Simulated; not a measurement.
# H3MoNO2S: a spread of methods and bases

How do the results and run time of H3MoNO2S respond when the settings are drawn wide?

Computed with an electronic-structure code, Gaussian basis. Level: the settings change from run to run.

### 1 The molecule

An earlier PBE0-D4 in a triple-zeta def2 set relaxation fixed the geometry. Mo takes a core potential in def2 sets; no spin-orbit term is included.

SMILES `[NH2][Mo](=[O])([OH])=[S]`, 8 atoms, charge 0, spin multiplicity 1.

Atoms are counted from 1 here; the program's logs count them from 0.

Bond lengths: N1–Mo2 1.915 Å, N1–H6 1.010 Å, N1–H7 1.009 Å, Mo2–O3 1.670 Å, Mo2–O4 1.874 Å, Mo2–S5 2.116 Å, O4–H8 0.961 Å. Angles: Mo2–N1–H6 122.2°, Mo2–N1–H7 124.7°, H6–N1–H7 112.0°, N1–Mo2–O3 107.5°, N1–Mo2–O4 110.4°, N1–Mo2–S5 108.0°, O3–Mo2–O4 108.5°, O3–Mo2–S5 112.2°, O4–Mo2–S5 110.2°, Mo2–O4–H8 121.6°.

As a file:

```xyz
8
H3MoNO2S
N    -0.66668    0.66084    1.06252
Mo    0.50819   -0.29988   -0.10502
O     1.29754   -1.45038    0.81354
O    -0.47065   -1.17440   -1.44204
S     1.84903    1.08806   -0.97227
H    -0.95829    0.29137    1.95566
H    -0.91116    1.63381    0.95733
H    -0.55576   -0.80663   -2.32551
```

### 2 RPA/def2-TZVPP

The input, in.yaml:

```yaml
crystal:
  periodic: [false, false, false]
  atoms:
    - {symbol: N, position_ang: [-0.666684, 0.660843, 1.062517]}
    - {symbol: Mo, position_ang: [0.508187, -0.299879, -0.105023]}
    - {symbol: O, position_ang: [1.297541, -1.450376, 0.813538]}
    - {symbol: O, position_ang: [-0.470655, -1.174395, -1.442042]}
    - {symbol: S, position_ang: [1.849028, 1.088058, -0.972266]}
    - {symbol: H, position_ang: [-0.958293, 0.291369, 1.955659]}
    - {symbol: H, position_ang: [-0.911160, 1.633814, 0.957330]}
    - {symbol: H, position_ang: [-0.555765, -0.806635, -2.325514]}
basis:
  gaussian: {orbitals: def2-TZVPP}
hamiltonian: {xc: {name: HF}}
correlation: {method: rpa}
```

Started as:

```sh
> dft run in.yaml --threads 4 --pin off --events-out ev --progress --plain --max-ram 10444MiB
```

The log of the run:

```text
Functional definition: HF
  name "HF"
  cite "Fock, Z. Phys. 61, 126 (1930) doi:10.1007/BF01340294"
  parent pbe
  exchange = exact_x
  correlation = 0
1472 factors; integrals over basis functions are off by at most 8.0e-4 eV
mean field evaluation 1: about -18252.3825 eV, gradient 7.7e1 eV
mean field evaluation 2: about -18252.7227 eV, gradient 7.7e1 eV
mean field evaluation 4: about -18262.9048 eV, gradient 1.4e1 eV
mean field evaluation 8: about -18263.3276 eV, gradient 1.4e0 eV
mean field evaluation 16: about -18263.3355 eV, gradient 1.9e-6 eV
mean field -18263.33545897 eV, -671.1651987836 hartree, gradient 2.3e-6 eV, S^2 0.000000; 2 other end points of the search recorded, 0 dependent functions left out; unrestricted orbitals would lower it
8 core orbitals not correlated: weight in the atoms' cores, before any rotation towards them, 1.000 or more for the frozen orbitals, at most 0.000 for the correlated occupied ones
reference -18263.33545897 eV, -671.1651987836 hartree; 20, 20 occupied and 205, 205 virtual orbitals, 1472 factors
Total energy: -18305.75340672 eV, -672.7240296117 hartree
```

Wall time 3.3 s (4 threads of INTEL XEON PLATINUM 8581C at 2.30GHz, shared host); peak memory 0.58 GiB.

### 3 PBE0-DH/def2-TZVPD

in.yaml: that of step 2 with these lines changed.

```diff
@@ -12,4 +12,4 @@
 basis:
-  gaussian: {orbitals: def2-TZVPP}
-hamiltonian: {xc: {name: HF}}
-correlation: {method: rpa}
+  gaussian: {orbitals: def2-TZVPD}
+hamiltonian: {xc: {name: PBE0-DH}}
+output: {forces: true}
```

Same command.

The log of the run:

```text
Functional definition: PBE0-DH
  name "PBE0-DH"
  cite "Brémond & Adamo, J. Chem. Phys. 135, 024106 (2011) doi:10.1063/1.3604569"
  cite "Perdew, Burke & Ernzerhof, Phys. Rev. Lett. 77, 3865 (1996) doi:10.1103/PhysRevLett.77.3865"
  parameter a = 1/2
  parameter c = 1/8
  exchange = (1 - a)*pbe_x + a*exact_x
  correlation = (1 - c)*pbe_c + c*(mp2_os + mp2_ss)
1600 factors; integrals over basis functions are off by at most 1.2e-3 eV
mean field evaluation 1: about -18300.1269 eV, gradient 8.8e1 eV
mean field evaluation 2: about -18300.2925 eV, gradient 8.8e1 eV
mean field evaluation 4: about -18310.5908 eV, gradient 3.8e1 eV
mean field evaluation 8: about -18313.3222 eV, gradient 6.1e-1 eV
mean field evaluation 16: about -18313.3353 eV, gradient 3.3e-3 eV
mean field -18313.33533559 eV, -673.0026603583 hartree, gradient 5.1e-6 eV, S^2 0.000000; 0 other end points of the search recorded, 0 dependent functions left out
8 core orbitals not correlated: weight in the atoms' cores, before any rotation towards them, 1.000 or more for the frozen orbitals, at most 0.000 for the correlated occupied ones
reference -18313.33537170 eV, -673.0026616855 hartree; 20, 20 occupied and 202, 202 virtual orbitals, 1600 factors
second order -49.16705133 eV of doubles, -0.00000000 eV of singles
the calculation of the forces begins
Total energy: -18319.48125312 eV, -673.2285186617 hartree
Atom 0 at    -0.666684     0.660843     1.062517 Å, force    -0.024119     0.039582     0.057520 eV/Å
Atom 1 at     0.508187    -0.299879    -0.105023 Å, force    -0.115794     0.076950    -0.068762 eV/Å
Atom 2 at     1.297541    -1.450376     0.813538 Å, force     0.046563    -0.025501     0.027656 eV/Å
Atom 3 at    -0.470655    -1.174395    -1.442042 Å, force     0.007989     0.056234    -0.108946 eV/Å
Atom 4 at     1.849028     1.088058    -0.972266 Å, force    -0.004531    -0.030695     0.028274 eV/Å
Atom 5 at    -0.958293     0.291369     1.955659 Å, force     0.034323     0.046766    -0.097856 eV/Å
Atom 6 at    -0.911160     1.633814     0.957330 Å, force     0.032672    -0.111096     0.020740 eV/Å
Atom 7 at    -0.555765    -0.806635    -2.325514 Å, force     0.022896    -0.052239     0.141374 eV/Å
Dipole moment:    -0.595516     0.361520     0.031628 e Å
```

Run time: 9 s. Hardware: 4 threads of INTEL XEON PLATINUM 8581C at 2.30GHz, shared host; peak memory 0.84 GiB.

Largest force 0.155 eV/Å, dipole 3.35 D.

### 4 r2SCAN/def2-TZVPP

Options: multiplicity 3, a grid of angular degree 47, D3(BJ) with three-body dispersion, the search for lower states set to full.

in.yaml: that of step 3 with these lines changed.

```diff
@@ -12,4 +12,6 @@
 basis:
-  gaussian: {orbitals: def2-TZVPD}
-hamiltonian: {xc: {name: PBE0-DH}}
+  gaussian: {orbitals: def2-TZVPP, final_grid: {core_spheres: 20, valence_spheres: 16, degree: 47}}
+magnetization: {spin_polarized: true, initial_magnetization: 2}
+hamiltonian: {xc: {name: r2SCAN}, dispersion: d3bjatm}
+scf: {lower_state_search: full}
 output: {forces: true}
```

The command is unchanged.

The log of the run:

```text
Functional definition: r2SCAN
  name "r2SCAN"
  cite "Furness, Kaplan, Ning, Perdew & Sun, J. Phys. Chem. Lett. 11, 8208 (2020) doi:10.1021/acs.jpclett.0c02405"
  cite "Furness, Kaplan, Ning, Perdew & Sun, J. Phys. Chem. Lett. 11, 9248 (2020) doi:10.1021/acs.jpclett.0c03077"
  parent r2scan
  parameter k0 = 0.174
  parameter k1 = 0.065
  parameter a1 = 4.9479
  exchange = r2scan_x(k0 = k0, k1 = k1, a1 = a1)
  correlation = r2scan_c
1217 factors; their error is unknown
mean field evaluation 1: about -18306.4303 eV, gradient 7.5e1 eV
mean field evaluation 2: about -18066.0600 eV, gradient 2.2e2 eV
mean field evaluation 4: about -18317.7263 eV, gradient 5.1e1 eV
mean field evaluation 8: about -18326.9913 eV, gradient 3.2e0 eV
mean field evaluation 16: about -18327.0446 eV, gradient 1.3e-1 eV
mean field evaluation 32: about -18327.0351 eV, gradient 9.4e-4 eV
mean field evaluation 64: about -18327.0227 eV, gradient 1.6e0 eV
mean field evaluation 96: about -18327.0329 eV, gradient 1.6e-1 eV
mean field evaluation 128: about -18287.1882 eV, gradient 5.1e1 eV
mean field evaluation 160: about -18327.0171 eV, gradient 4.3e-1 eV
mean field evaluation 192: about -18327.0348 eV, gradient 1.7e-1 eV
mean field evaluation 224: about -18326.9811 eV, gradient 3.3e0 eV
mean field evaluation 256: about -18327.0452 eV, gradient 1.1e-1 eV
mean field -18327.03509858 eV, -673.5061173621 hartree, gradient 7.7e-6 eV, S^2 2.010250; 15 other end points of the search recorded, 0 dependent functions left out
the calculation of the forces begins
reference -18327.03512441 eV, -673.5061183114 hartree; 29, 27 occupied and 204, 206 virtual orbitals, 1217 factors
Total energy: -18327.09691103 eV, -673.5083889278 hartree
Atom 0 at    -0.666684     0.660843     1.062517 Å, force    -0.032617     0.625289    -0.113793 eV/Å
Atom 1 at     0.508187    -0.299879    -0.105023 Å, force    -4.005921    -2.927293     1.416458 eV/Å
Atom 2 at     1.297541    -1.450376     0.813538 Å, force     1.573938    -0.894069     0.865241 eV/Å
Atom 3 at    -0.470655    -1.174395    -1.442042 Å, force    -0.218137    -0.045423    -0.552123 eV/Å
Atom 4 at     1.849028     1.088058    -0.972266 Å, force     3.089860     2.980267    -1.678556 eV/Å
Atom 5 at    -0.958293     0.291369     1.955659 Å, force    -0.059743     0.006658     0.061576 eV/Å
Atom 6 at    -0.911160     1.633814     0.957330 Å, force    -0.218170     0.208522     0.177742 eV/Å
Atom 7 at    -0.555765    -0.806635    -2.325514 Å, force    -0.129211     0.046050    -0.176545 eV/Å
Dipole moment:    -0.455467     0.469945    -0.056570 e Å
```

Run time: 39 s. Hardware: 4 threads of INTEL XEON PLATINUM 8581C at 2.30GHz, shared host; peak memory 0.91 GiB.

Largest force 5.160 eV/Å, dipole 3.16 D, ⟨S²⟩ 2.010.

### 5 B97M-V/def2-SVP

Set apart from the defaults: multiplicity 3, a grid of angular degree 23.

in.yaml: that of step 4 with these lines changed.

```diff
@@ -12,6 +12,5 @@
 basis:
-  gaussian: {orbitals: def2-TZVPP, final_grid: {core_spheres: 20, valence_spheres: 16, degree: 47}}
+  gaussian: {orbitals: def2-SVP, final_grid: {core_spheres: 8, valence_spheres: 7, degree: 23}}
 magnetization: {spin_polarized: true, initial_magnetization: 2}
-hamiltonian: {xc: {name: r2SCAN}, dispersion: d3bjatm}
-scf: {lower_state_search: full}
+hamiltonian: {xc: {name: B97M-V}}
 output: {forces: true}
```

The command is unchanged.

The log of the run:

```text
Functional definition: B97M-V
  name "B97M-V"
  cite "Mardirossian & Head-Gordon, J. Chem. Phys. 142, 074111 (2015) doi:10.1063/1.4907719"
  cite "Becke, J. Chem. Phys. 107, 8554 (1997) doi:10.1063/1.475007"
  cite "Vydrov & Van Voorhis, J. Chem. Phys. 133, 244103 (2010) doi:10.1063/1.3521275"
  # Of w^i u^j: cxij and so on, Table III.
  parameter cx00 = 1.000
  parameter cx01 = 1.308
  parameter cx02 = 1.901
  parameter cx10 = 0.416
  parameter cx11 = 3.070
  parameter css00 = 1.000
  parameter css02 = -1.855
  parameter css10 = -5.668
  parameter css32 = -20.497
  parameter css42 = -20.364
  parameter cos00 = 1.000
  parameter cos01 = 1.573
  parameter cos03 = -6.298
  parameter cos10 = 2.535
  parameter cos32 = -6.427
  parameter b = 6.0
  parameter c = 0.01
  gx(w, u) = cx00 + cx01*u + cx02*u^2 + (cx10 + cx11*u)*w
  gss(w, u) = css00 + css02*u^2 + css10*w + (css32*w^3 + css42*w^4)*u^2
  gos(w, u) = cos00 + cos01*u + cos03*u^3 + cos10*w + cos32*w^3*u^2
  exchange = spin_sum(e_x_unif_s*gx(b97_w, b97_u_x))
  correlation = spin_sum(e_c_pw_mod_same_spin*gss(b97_w, b97_u_same))
      + integral(e_c_pw_mod_opposite_spin*gos(b97_w_opposite, b97_u_opposite)) + vv10(b, c)
1140 factors; their error is unknown
mean field evaluation 1: about -18296.0662 eV, gradient 6.6e1 eV
mean field evaluation 2: about -18080.6844 eV, gradient 2.0e2 eV
mean field evaluation 4: about -18302.3269 eV, gradient 5.0e1 eV
mean field evaluation 8: about -18313.3763 eV, gradient 2.6e0 eV
mean field evaluation 16: about -18313.3536 eV, gradient 3.9e-2 eV
mean field evaluation 32: about -18313.3538 eV, gradient 3.5e-5 eV
mean field evaluation 64: about -18312.4329 eV, gradient 6.0e0 eV
mean field -18313.35377865 eV, -673.0033381283 hartree, gradient 4.8e-6 eV, S^2 2.007514; 10 other end points of the search recorded, 0 dependent functions left out
the calculation of the forces begins
reference -18313.35388526 eV, -673.0033420463 hartree; 29, 27 occupied and 77, 79 virtual orbitals, 1140 factors
Total energy: -18313.35388526 eV, -673.0033420463 hartree
Atom 0 at    -0.666684     0.660843     1.062517 Å, force     0.110022     0.517651    -0.341227 eV/Å
Atom 1 at     0.508187    -0.299879    -0.105023 Å, force    -4.325315    -3.164585     1.663676 eV/Å
Atom 2 at     1.297541    -1.450376     0.813538 Å, force     1.664507    -0.927735     0.846022 eV/Å
Atom 3 at    -0.470655    -1.174395    -1.442042 Å, force    -0.200160    -0.002249    -0.523419 eV/Å
Atom 4 at     1.849028     1.088058    -0.972266 Å, force     3.361218     3.199072    -1.840936 eV/Å
Atom 5 at    -0.958293     0.291369     1.955659 Å, force    -0.140294     0.008825     0.199077 eV/Å
Atom 6 at    -0.911160     1.633814     0.957330 Å, force    -0.312522     0.343811     0.240736 eV/Å
Atom 7 at    -0.555765    -0.806635    -2.325514 Å, force    -0.157456     0.025209    -0.243929 eV/Å
Dipole moment:    -0.454900     0.500172    -0.067428 e Å
```

Run time: 7.5 s. Hardware: 4 threads of INTEL XEON PLATINUM 8581C at 2.30GHz, shared host; peak memory 0.47 GiB.

Largest force 5.612 eV/Å, dipole 3.26 D, ⟨S²⟩ 2.008.

### 6 wPBEh/def2-SVP

This run has high accuracy.

in.yaml: that of step 5 with these lines changed.

```diff
@@ -12,5 +12,5 @@
 basis:
-  gaussian: {orbitals: def2-SVP, final_grid: {core_spheres: 8, valence_spheres: 7, degree: 23}}
-magnetization: {spin_polarized: true, initial_magnetization: 2}
-hamiltonian: {xc: {name: B97M-V}}
+  gaussian: {orbitals: def2-SVP}
+hamiltonian: {xc: {name: wPBEh}}
+accuracy: high
 output: {forces: true}
```

The command is unchanged.

The log of the run:

```text
Functional definition: wPBEh
  name "wPBEh"
  cite "Heyd, Scuseria & Ernzerhof, J. Chem. Phys. 118, 8207 (2003) doi:10.1063/1.1564060"
  cite "Krukau, Vydrov, Izmaylov & Scuseria, J. Chem. Phys. 125, 224106 (2006) doi:10.1063/1.2404663"
  cite "Heyd & Scuseria, J. Chem. Phys. 120, 7274 (2004) doi:10.1063/1.1668634"
  cite "Ernzerhof & Perdew, J. Chem. Phys. 109, 3313 (1998) doi:10.1063/1.476928"
  cite "Perdew, Burke & Ernzerhof, Phys. Rev. Lett. 77, 3865 (1996) doi:10.1103/PhysRevLett.77.3865"
  parent pbe
  parameter a = 0.25
  parameter omega = 0.11/bohr
  exchange = wpbe_x - a*pbe_x_sr(omega) + a*exact_x_sr(omega)
  correlation = pbe_c
2362 factors; integrals over basis functions are off by at most 9.3e-9 eV
106 factors; integrals over basis functions are off by at most 2.2e-9 eV
mean field evaluation 1: about -18296.2921 eV, gradient 8.9e1 eV
mean field evaluation 2: about -18125.2792 eV, gradient 2.8e2 eV
mean field evaluation 4: about -18308.5162 eV, gradient 3.5e1 eV
mean field evaluation 8: about -18310.9144 eV, gradient 7.3e-1 eV
mean field evaluation 16: about -18311.1501 eV, gradient 3.3e-3 eV
mean field -18311.15012531 eV, -672.9223553618 hartree, gradient 3.9e-8 eV, S^2 0.000000; 0 other end points of the search recorded, 0 dependent functions left out
the calculation of the forces begins
reference -18311.15013129 eV, -672.9223555815 hartree; 28, 28 occupied and 78, 78 virtual orbitals, 2362 factors
Total energy: -18311.15013129 eV, -672.9223555815 hartree
Atom 0 at    -0.666684     0.660843     1.062517 Å, force     0.223237    -0.200319    -0.270235 eV/Å
Atom 1 at     0.508187    -0.299879    -0.105023 Å, force    -0.128920    -0.181375     0.088449 eV/Å
Atom 2 at     1.297541    -1.450376     0.813538 Å, force     0.005000    -0.016136     0.027192 eV/Å
Atom 3 at    -0.470655    -1.174395    -1.442042 Å, force     0.053862    -0.031809     0.187827 eV/Å
Atom 4 at     1.849028     1.088058    -0.972266 Å, force     0.146809     0.159499    -0.099630 eV/Å
Atom 5 at    -0.958293     0.291369     1.955659 Å, force    -0.124136    -0.114225     0.313682 eV/Å
Atom 6 at    -0.911160     1.633814     0.957330 Å, force    -0.112116     0.333977    -0.022250 eV/Å
Atom 7 at    -0.555765    -0.806635    -2.325514 Å, force    -0.063737     0.050389    -0.225035 eV/Å
Dipole moment:    -0.661752     0.390408     0.018773 e Å
```

It took 3 s on 4 threads of INTEL XEON PLATINUM 8581C at 2.30GHz, shared host; peak memory 0.49 GiB.

Largest force 0.404 eV/Å, dipole 3.69 D.

### 7 wB97X/ANO-RCC-VTZP

Set apart from the defaults: relativity set to scalar, high accuracy.

in.yaml: that of step 6 with these lines changed.

```diff
@@ -12,5 +12,4 @@
 basis:
-  gaussian: {orbitals: def2-SVP}
-hamiltonian: {xc: {name: wPBEh}}
+  gaussian: {orbitals: ANO-RCC-VTZP}
+hamiltonian: {xc: {name: wB97X}, pseudopotentials: {relativity: scalar}}
 accuracy: high
-output: {forces: true}
```

Launched as before.

The log of the run:

```text
Functional definition: wB97X
  name "wB97X"
  cite "Chai & Head-Gordon, J. Chem. Phys. 128, 084106 (2008) doi:10.1063/1.2834918"
  cite "Becke, J. Chem. Phys. 107, 8554 (1997) doi:10.1063/1.475007"
  parameter omega = 0.3/bohr
  parameter cx = 0.157706
  parameter cx1 = 0.726479
  parameter cx2 = 1.04760
  parameter cx3 = -5.70635
  parameter cx4 = 13.2794
  parameter css1 = -4.33879
  parameter css2 = 18.2308
  parameter css3 = -31.7430
  parameter css4 = 17.2901
  parameter cos1 = 2.37031
  parameter cos2 = -11.3995
  parameter cos3 = 6.58405
  parameter cos4 = -3.78132
  # The coefficients of nought are those of the uniform gas.
  exchange = spin_sum(e_x_unif_sr(omega)*poly(b97_u_x, 1 - cx, cx1, cx2, cx3, cx4)) + cx*exact_x_sr(omega)
      + exact_x_lr(omega)
  correlation = spin_sum(e_c_pw_same_spin*poly(b97_u_same, 1, css1, css2, css3, css4))
      + integral(e_c_pw_opposite_spin*poly(b97_u_opposite, 1, cos1, cos2, cos3, cos4))
4464 factors; integrals over basis functions are off by at most 4.5e-9 eV
656 factors; integrals over basis functions are off by at most 1.9e-9 eV
mean field evaluation 1: about -126658.0596 eV, gradient 9.5e1 eV
mean field evaluation 2: about -126591.2327 eV, gradient 2.4e2 eV
mean field evaluation 4: about -126672.3915 eV, gradient 1.5e1 eV
mean field evaluation 8: about -126672.8873 eV, gradient 1.0e0 eV
mean field evaluation 16: about -126672.8908 eV, gradient 2.5e-3 eV
mean field evaluation 32: about -126672.8908 eV, gradient 3.7e-7 eV
mean field -126672.89084197 eV, -4655.1428764733 hartree, gradient 4.1e-8 eV, S^2 0.000000; 0 other end points of the search recorded, 0 dependent functions left out
reference -126672.89083561 eV, -4655.1428762394 hartree; 42, 42 occupied and 192, 192 virtual orbitals, 4464 factors
Total energy: -126672.89083561 eV, -4655.1428762394 hartree
Relativity: scalar
```

Run time: 89 s. Hardware: 4 threads of INTEL XEON PLATINUM 8581C at 2.30GHz, shared host; peak memory 2.7 GiB.

### 8 SVWN5/def2-mTZVP

in.yaml: that of step 7 with these lines changed.

```diff
@@ -12,4 +12,4 @@
 basis:
-  gaussian: {orbitals: ANO-RCC-VTZP}
-hamiltonian: {xc: {name: wB97X}, pseudopotentials: {relativity: scalar}}
-accuracy: high
+  gaussian: {orbitals: def2-mTZVP}
+hamiltonian: {xc: {name: SVWN5}}
+output: {forces: true}
```

Launched as before.

The log of the run:

```text
Functional definition: SVWN5
  name "SVWN5"
  cite "Dirac, Proc. Camb. Phil. Soc. 26, 376 (1930) doi:10.1017/S0305004100016108"
  cite "Slater, Phys. Rev. 81, 385 (1951) doi:10.1103/PhysRev.81.385"
  cite "Vosko, Wilk & Nusair, Can. J. Phys. 58, 1200 (1980) doi:10.1139/p80-159"
  exchange = slater_x
  correlation = vwn5_c
1095 factors; their error is unknown
mean field evaluation 1: about -18226.9486 eV, gradient 1.2e2 eV
mean field evaluation 2: about -17948.9823 eV, gradient 3.4e2 eV
mean field evaluation 4: about -18235.7590 eV, gradient 8.5e1 eV
mean field evaluation 8: about -18249.9862 eV, gradient 7.9e0 eV
mean field evaluation 16: about -18250.0815 eV, gradient 2.2e-3 eV
mean field -18250.08153713 eV, -670.6781261400 hartree, gradient 5.4e-5 eV, S^2 0.000000; 0 other end points of the search recorded, 0 dependent functions left out
the calculation of the forces begins
reference -18250.08160350 eV, -670.6781285791 hartree; 28, 28 occupied and 103, 103 virtual orbitals, 1095 factors
Total energy: -18250.08160350 eV, -670.6781285791 hartree
Atom 0 at    -0.666684     0.660843     1.062517 Å, force     0.178703    -0.229784    -0.252480 eV/Å
Atom 1 at     0.508187    -0.299879    -0.105023 Å, force    -0.870412     0.747438    -0.554725 eV/Å
Atom 2 at     1.297541    -1.450376     0.813538 Å, force     0.726722    -1.082394     0.860618 eV/Å
Atom 3 at    -0.470655    -1.174395    -1.442042 Å, force    -0.109672    -0.586624     0.523081 eV/Å
Atom 4 at     1.849028     1.088058    -0.972266 Å, force     0.424932     0.433571    -0.256678 eV/Å
Atom 5 at    -0.958293     0.291369     1.955659 Å, force    -0.168344    -0.235615     0.527087 eV/Å
Atom 6 at    -0.911160     1.633814     0.957330 Å, force    -0.130557     0.582331    -0.098131 eV/Å
Atom 7 at    -0.555765    -0.806635    -2.325514 Å, force    -0.051371     0.371076    -0.748771 eV/Å
Dipole moment:    -0.631566     0.364042     0.034697 e Å
```

Run time: 0.55 s. Hardware: 4 threads of INTEL XEON PLATINUM 8581C at 2.30GHz, shared host; peak memory 0.47 GiB.

Largest force 1.562 eV/Å, dipole 3.51 D.

(Continued in part 2 of 2.)

Hardware used for the timed runs behind this: 4 threads of Intel Xeon Platinum 8581C. The machines were shared with other jobs. The program was a development build.
